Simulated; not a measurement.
# MgAs+ (singlet): one geometry, many settings at distance As1–Mg2 = 2.245 Å, part 2 of 2

Gaussian basis; the settings change from run to run. Earlier steps stand in the parts before.

### 6 HF/cc-pVTZ

Contents of in.yaml:

```yaml
crystal:
  periodic: [false, false, false]
  atoms:
    - {symbol: As, position_ang: [0.000000, 0.000000, 0.000000]}
    - {symbol: Mg, position_ang: [0.000000, 0.000000, 2.245000]}
basis:
  gaussian: {orbitals: cc-pVTZ}
total_charge: 1
magnetization: {spin_polarized: false}
hamiltonian: {xc: hf}
output: {forces: true, orbitals: {seedname: orbitals}}
```

Run with:

```bash
dft run in.yaml --threads 1 --pin off --events-out ev --progress --plain --max-ram 2393MiB
```

Standard output:

```text
Functional definition: HF
  name "HF"
  cite "Fock, Z. Phys. 61, 126 (1930) doi:10.1007/BF01340294"
  parent pbe
  exchange = exact_x
  correlation = 0
482 factors; integrals over basis functions are off by at most 9.7e-4 eV
mean field evaluation 1: about -66219.0586 eV, gradient 1.6e1 eV
mean field evaluation 2: about -66219.1196 eV, gradient 1.6e1 eV
mean field evaluation 4: about -66219.9016 eV, gradient 9.2e-1 eV
mean field evaluation 8: about -66219.9115 eV, gradient 1.7e-1 eV
mean field evaluation 16: about -66219.8729 eV, gradient 1.9e0 eV
mean field -66219.91222648 eV, -2433.5368888545 hartree, gradient 6.8e-5 eV, S^2 0.000000; 0 other end points of the search recorded, 0 dependent functions left out
the calculation of the forces begins
reference -66219.91222648 eV, -2433.5368888545 hartree; 22, 22 occupied and 55, 55 virtual orbitals, 482 factors
Total energy: -66219.91222648 eV, -2433.5368888545 hartree
Atom 0 at     0.000000     0.000000     0.000000 Å, force    -0.000000    -0.000000    -3.266852 eV/Å
Atom 1 at     0.000000     0.000000     2.245000 Å, force     0.000000     0.000000     3.266852 eV/Å
Dipole moment:     0.000000     0.000000     1.892768 e Å
```

It took 1.1 s on 1 thread of Intel Xeon Platinum 8488C, shared host.

### 7 CCSD(T) on RHF/STO-3G

Contents of in.yaml:

```yaml
crystal:
  periodic: [false, false, false]
  atoms:
    - {symbol: As, position_ang: [0.000000, 0.000000, 0.000000]}
    - {symbol: Mg, position_ang: [0.000000, 0.000000, 2.245000]}
basis:
  gaussian: {orbitals: STO-3G}
total_charge: 1
magnetization: {spin_polarized: false}
hamiltonian: {pseudopotentials: {relativity: none}}
correlation: {method: ccsd_t, electrons: outside_noble_gas}
```

The command is unchanged.

Standard output (excerpt; [...] marks lines left out):

```text
Functional definition: HF
  name "HF"
  cite "Fock, Z. Phys. 61, 126 (1930) doi:10.1007/BF01340294"
  parent pbe
[...]
253 factors; integrals over basis functions are off by at most 3.5e-4 eV
[...]
mean field -65475.51735535 eV, -2406.1808819095 hartree, gradient 2.1e-6 eV, S^2 0.000000; 3 other end points of the search recorded, 0 dependent functions left out; unrestricted orbitals would lower it
[...]
unrestricted determinant -65476.94943414 eV, -2406.2335098343 hartree, S^2 1.0000
19 core orbitals not correlated: weight in the atoms' cores, before any rotation towards them, 0.999 or more for the frozen orbitals, at most 0.000 for the correlated occupied ones
reference -65475.51735535 eV, -2406.1808819095 hartree; 3, 3 occupied and 5, 5 virtual orbitals, 253 factors
second order -0.79232638 eV of doubles, -0.00000000 eV of singles
cycle   1  -0.99239996 eV  change   -2.0e-1 eV  update   7.8e-2
[...]
cycle  16  -1.38789343 eV  change   -2.6e-6 eV  update   3.4e-7
perturbative correction -0.08466183 eV, -0.0031112650 hartree
WARN: these amplitudes may be one of several solutions (largest doubles amplitude 0.73, level shift 0.00 eV)
Total energy: -65476.98991061 eV, -2406.2349973172 hartree
```

It took 0.48 s on 1 thread of Intel Xeon Platinum 8488C, shared host.

From the report: correlation -1.4726 eV; T1 0.029; largest double amplitude 0.73. The report flags that the cluster equations may have other roots.

### 8 BCCD/def2-mTZVP

Contents of in.yaml:

```yaml
crystal:
  periodic: [false, false, false]
  atoms:
    - {symbol: As, position_ang: [0.000000, 0.000000, 0.000000]}
    - {symbol: Mg, position_ang: [0.000000, 0.000000, 2.245000]}
basis:
  gaussian: {orbitals: def2-mTZVP}
total_charge: 1
magnetization: {spin_polarized: false}
hamiltonian: {xc: {name: B3LYP}}
correlation: {method: bccd, electrons: valence}
scf: {lower_state_search: full}
output: {forces: true}
```

The command is unchanged.

Standard output (excerpt; [...] marks lines left out):

```text
Functional definition: B3LYP
  name "B3LYP"
  cite "Stephens, Devlin, Chabalowski & Frisch, J. Phys. Chem. 98, 11623 (1994) doi:10.1021/j100096a001"
  cite "Becke, Phys. Rev. A 38, 3098 (1988) doi:10.1103/PhysRevA.38.3098"
  cite "Lee, Yang & Parr, Phys. Rev. B 37, 785 (1988) doi:10.1103/PhysRevB.37.785"
  cite "Vosko, Wilk & Nusair, Can. J. Phys. 58, 1200 (1980) doi:10.1139/p80-159"
[...]
519 factors; integrals over basis functions are off by at most 3.8e-4 eV
[...]
mean field -66277.27416275 eV, -2435.6449011313 hartree, gradient 1.8e-6 eV, S^2 0.000000; 3 other end points of the search recorded, 0 dependent functions left out; unrestricted orbitals would lower it
unrestricted determinant -66219.50483261 eV, -2433.5219174058 hartree, S^2 1.0164
10 core orbitals not correlated: weight in the atoms' cores, before any rotation towards them, 1.000 or more for the frozen orbitals, at most 0.000 for the correlated occupied ones
reference -66217.69655768 eV, -2433.4554645278 hartree; 12, 12 occupied and 28, 28 virtual orbitals, 519 factors
second order -7.81491448 eV of doubles, -0.36208233 eV of singles
cycle   1  -7.92366910 eV  change    2.4e-1 eV  update   7.5e-2
[...]
cycle  15  -8.29557495 eV  change    6.8e-7 eV  update   1.1e-6
WARN: the results are in doubt because among natural orbitals full CI differs from the method by -0.090 eV
[...]
Total energy: -66225.99213262 eV, -2433.7603212842 hartree
Atom 0 at     0.000000     0.000000     0.000000 Å, force     0.000000    -0.000000    -3.414074 eV/Å
Atom 1 at     0.000000     0.000000     2.245000 Å, force    -0.000000    -0.000000     3.414074 eV/Å
Dipole moment:    -0.000000     0.000000     1.768146 e Å
In doubt: among natural orbitals full CI differs from the method by -0.090 eV
```

Wall time 4.5 s (1 thread of Intel Xeon Platinum 8488C, shared host).

From the report: correlation -8.2956 eV; largest double amplitude 0.27. Mind the lines of doubt at the end of the log.

### 9 MP2 on UHF/cc-pVDZ

Contents of in.yaml:

```yaml
crystal:
  periodic: [false, false, false]
  atoms:
    - {symbol: As, position_ang: [0.000000, 0.000000, 0.000000]}
    - {symbol: Mg, position_ang: [0.000000, 0.000000, 2.245000]}
basis:
  gaussian: {orbitals: cc-pVDZ}
total_charge: 1
magnetization: {spin_polarized: true, initial_magnetization: 0}
correlation: {method: mp2, electrons: outside_noble_gas}
accuracy: high
```

The command is unchanged.

Standard output (excerpt; [...] marks lines left out):

```text
Functional definition: HF
  name "HF"
  cite "Fock, Z. Phys. 61, 126 (1930) doi:10.1007/BF01340294"
  parent pbe
[...]
858 factors; integrals over basis functions are off by at most 4.5e-9 eV
[...]
mean field -66219.08013719 eV, -2433.5063101372 hartree, gradient 2.1e-8 eV, S^2 1.018041; 17 other end points of the search recorded, 0 dependent functions left out
19 core orbitals not correlated: weight in the atoms' cores, before any rotation towards them, 1.000 or more for the frozen orbitals, at most 0.000 for the correlated occupied ones
reference -66219.08013719 eV, -2433.5063101372 hartree; 3, 3 occupied and 23, 23 virtual orbitals, 858 factors
second order -2.08928711 eV of doubles, -0.00000000 eV of singles
Total energy: -66221.16942430 eV, -2433.5830900224 hartree
```

Run time: 6 s. Hardware: 1 thread of Intel Xeon Platinum 8488C, shared host.

From the report: ⟨S²⟩ of the determinant 1.018 (pure singlet: 0.00). The determinant is far from a pure spin state, so its energy mixes those of several spin states (harmless only where they are near-degenerate, as at dissociation).

### 10 BCCD/x2c-TZVPPall

Contents of in.yaml:

```yaml
crystal:
  periodic: [false, false, false]
  atoms:
    - {symbol: As, position_ang: [0.000000, 0.000000, 0.000000]}
    - {symbol: Mg, position_ang: [0.000000, 0.000000, 2.245000]}
basis:
  gaussian: {orbitals: x2c-TZVPPall, point_charges: [{charge: -0.50, position_ang: [4.977, 0.493, -0.844]}]}
total_charge: 1
magnetization: {spin_polarized: false}
hamiltonian: {xc: {name: PBE}}
correlation: {method: bccd, electrons: outside_noble_gas}
scf: {omitted_lower_state_checks: [cluster_reference]}
output: {forces: true}
```

The command is unchanged.

Standard output (excerpt; [...] marks lines left out):

```text
Functional definition: PBE
  name "PBE"
  cite "Perdew, Burke & Ernzerhof, Phys. Rev. Lett. 77, 3865 (1996) doi:10.1103/PhysRevLett.77.3865"
  parent pbe
[...]
602 factors; integrals over basis functions are off by at most 1.3e-3 eV
[...]
mean field -66951.58947513 eV, -2460.4255317937 hartree, gradient 1.3e-6 eV, S^2 0.000000; 5 other end points of the search recorded, 0 dependent functions left out; unrestricted orbitals would lower it
19 core orbitals not correlated: weight in the atoms' cores, before any rotation towards them, 1.000 or more for the frozen orbitals, at most 0.000 for the correlated occupied ones
reference -66903.09293707 eV, -2458.6433168921 hartree; 3, 3 occupied and 58, 58 virtual orbitals, 602 factors
second order -3.24301542 eV of doubles, -0.21347024 eV of singles
cycle   1  -3.77246194 eV  change   -3.2e-1 eV  update   6.9e-2
[...]
cycle  25  -4.02719422 eV  change    2.5e-8 eV  update   4.1e-8
WARN: the results are in doubt because among natural orbitals full CI differs from the method by -0.113 eV
[...]
Total energy: -66907.12013128 eV, -2458.7913135498 hartree
Relativity: scalar
Atom 0 at     0.000000     0.000000     0.000000 Å, force     0.043092     0.004269    -3.218331 eV/Å
Atom 1 at     0.000000     0.000000     2.245000 Å, force     0.165794     0.016423     3.108122 eV/Å
Dipole moment:     0.083408     0.008262     1.669699 e Å
In doubt: among natural orbitals full CI differs from the method by -0.113 eV
Checks for a lower state left out: cluster_reference
```

Wall time 9 s (1 thread of Intel Xeon Platinum 8488C, shared host).

From the report: correlation -4.0272 eV; largest double amplitude 0.14. Mind the lines of doubt at the end of the log.

### 11 The runs in one table

 † marks a result that the program doubts.

| level | correlated | functions | energy (eV) | time |
| --- | --- | --- | --- | --- |
| MRCISD+Q(2,2)/def2-SVP (relativity set) | outside noble gas | 50 | -66748.7728 | 3.3 s |
| MRCISD+Q(4,6)/cc-pVDZ | outside noble gas | 45 | -66221.2981 | 4.5 s |
| CCSD on RHF/aug-cc-pVDZ | outside noble gas | 63 | -66221.0811 | 2.1 s |
| CCSD(T)/pcseg-2 (on PBE orbitals) | outside noble gas | 62 | -66222.4629 | 5.5 s |
| HF/cc-pVTZ |  | 77 | -66219.9122 | 1.1 s |
| CCSD(T) on RHF/STO-3G † | outside noble gas | 27 | -65476.9899 | 0.48 s |
| BCCD/def2-mTZVP (on B3LYP orbitals) † | valence | 50 | -66225.9921 | 4.5 s |
| MP2 on UHF/cc-pVDZ | outside noble gas | 45 | -66221.1694 | 6 s |
| BCCD/x2c-TZVPPall (beside a point charge, on PBE orbitals) † | outside noble gas | 80 | -66907.1201 | 9 s |

### 12 Outcome

What follows sums up all 2 parts.

| quantity | value |
| --- | --- |
| runs | 9 |
| quickest | CCSD(T) on RHF/STO-3G †, 0.48 s |
| slowest | BCCD/x2c-TZVPPall (beside a point charge, on PBE orbitals) †, 9 s |

In words: Total energies in different bases, with other cores or another treatment of relativity can't be set against each other. BCCD/x2c-TZVPPall (beside a point charge, on PBE orbitals) † took 19 times as long as CCSD(T) on RHF/STO-3G †; the jobs differ in more than the method.
